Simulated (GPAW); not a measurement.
Runs of GPAW 26.7.0 on MoN2. The structure is tetragonal, space group P4/mbm (No. 127). The conventional cell has a = 4.348 Å, b = 4.348 Å, c = 2.767 Å, α = 90.00°, β = 90.00°, γ = 90.00°. Mo (site symmetry 4/m) is surrounded by 8 N at 2.24 Å. N (site symmetry m2m) has 1 N at 1.37 Å as nearest neighbours. Measurements of this composition are mostly on another form, of space group No. 160.

```tsv
task	level	potentials or basis	U	k mesh	cutoff (eV)	maxiter	band path	band points	convergence	mesh quality	gap on the mesh (eV)	pressure (GPa)	largest force (eV/Å)
single point	PBEsol	PAW data sets generated in the run's folder for this functional, pw	-	6 × 6 × 10	800	150	-	-	-	not flagged	none	-15.6	0.03
band structure	PBEsol	PAW data sets generated in the run's folder for this functional, pw	-	4 × 4 × 6	800	150	GXMGZRAZ,XR,MA	100	-	coarse	-	-15.7	0.11
band structure	PBEsol+U	PAW data sets generated in the run's folder for this functional, pw	Mo d U = 1 eV	5 × 5 × 7	800	150	GXMGZRAZ,XR,MA	80	-	not flagged	-	-15.0	0.07
band structure	PBEsol+U	PAW data sets generated in the run's folder for this functional, pw	Mo d U = 3 eV	5 × 5 × 7	800	150	GXMGZRAZ,XR,MA	80	-	not flagged	-	-11.5	(b)
band structure	PBEsol+U	PAW data sets generated in the run's folder for this functional, pw	Mo d U = 2 eV	5 × 5 × 7	800	150	GXMGZRAZ,XR,MA	80	-	not flagged	-	-13.9	0.15
band structure	LDA	the program's PAW data sets (release 1.2.1) made for this functional, pw	-	4 × 4 × 6	800	150	GXMGZRAZ,XR,MA	100	-	coarse	-	-23.6	0.05
band structure	PBEsol	PAW data sets generated in the run's folder for this functional, pw	-	5 × 5 × 7	800	150	GXMGZRAZ,XR,MA	80	-	not flagged	-	-15.6	(a)
single point	LDA	the program's PAW data sets (release 1.2.1) made for this functional, pw	-	5 × 5 × 8	600	120	-	-	default	not flagged	none	-34.0	0.02
single point	PBE	GPAW PAW data sets (gpaw-data 1.2.1), pw	-	5 × 5 × 8	600	120	-	-	default	not flagged	none	-15.2	0.12
band structure	r2SCAN	GPAW PAW data sets (gpaw-data 1.2.1), pw	-	4 × 4 × 6	800	150	GXMGZRAZ,XR,MA	100	-	coarse	-	-8.5	0.03
band structure	PBEsol+U	PAW data sets generated in the run's folder for this functional, pw	Mo d U = 8 eV	5 × 5 × 7	800	150	GXMGZRAZ,XR,MA	80	-	not flagged	-	9.9	0.90
```

Alike in all rows: no spin polarisation; cell as given; smearing fermi-dirac 0.05 eV.

**Question.** Fill in the values left out.

**Answer.** (a) 0.04; (b) 0.20.

Caveats: some runs use coarse meshes; U without spin polarisation on a metal has little footing (some runs); so large a pressure means that the cell lies far from this level's equilibrium, or that cutoff or potentials fall short (some runs); the cutoff is short for stress and forces, so pressures can be off by a GPa or more (some runs); the pressure on the cell as given is tens of GPa (some runs); the PAW data sets were made with another functional, which shifts forces and pressure a little (some runs).

A k mesh can miss the band edges, and the runs leave out spin-orbit coupling on Mo.

A gap of «none» marks a metal or a gap under the smearing width.

Wall time of the runs with 6 atoms in the input: LDA single point, 54 s; PBE single point, 55 s; PBEsol+U band structure (4 runs), 2.6 to 3.1 min each; PBEsol single point, 2.8 min; PBEsol band structure (2 runs), 2.6 to 3.5 min each; LDA band structure, 3.4 min; r2SCAN band structure, 9.3 min. They ran on one thread of Arm Neoverse V1 or Arm Neoverse V2. Each time covers all that its run computed. The hosts were shared with other jobs.
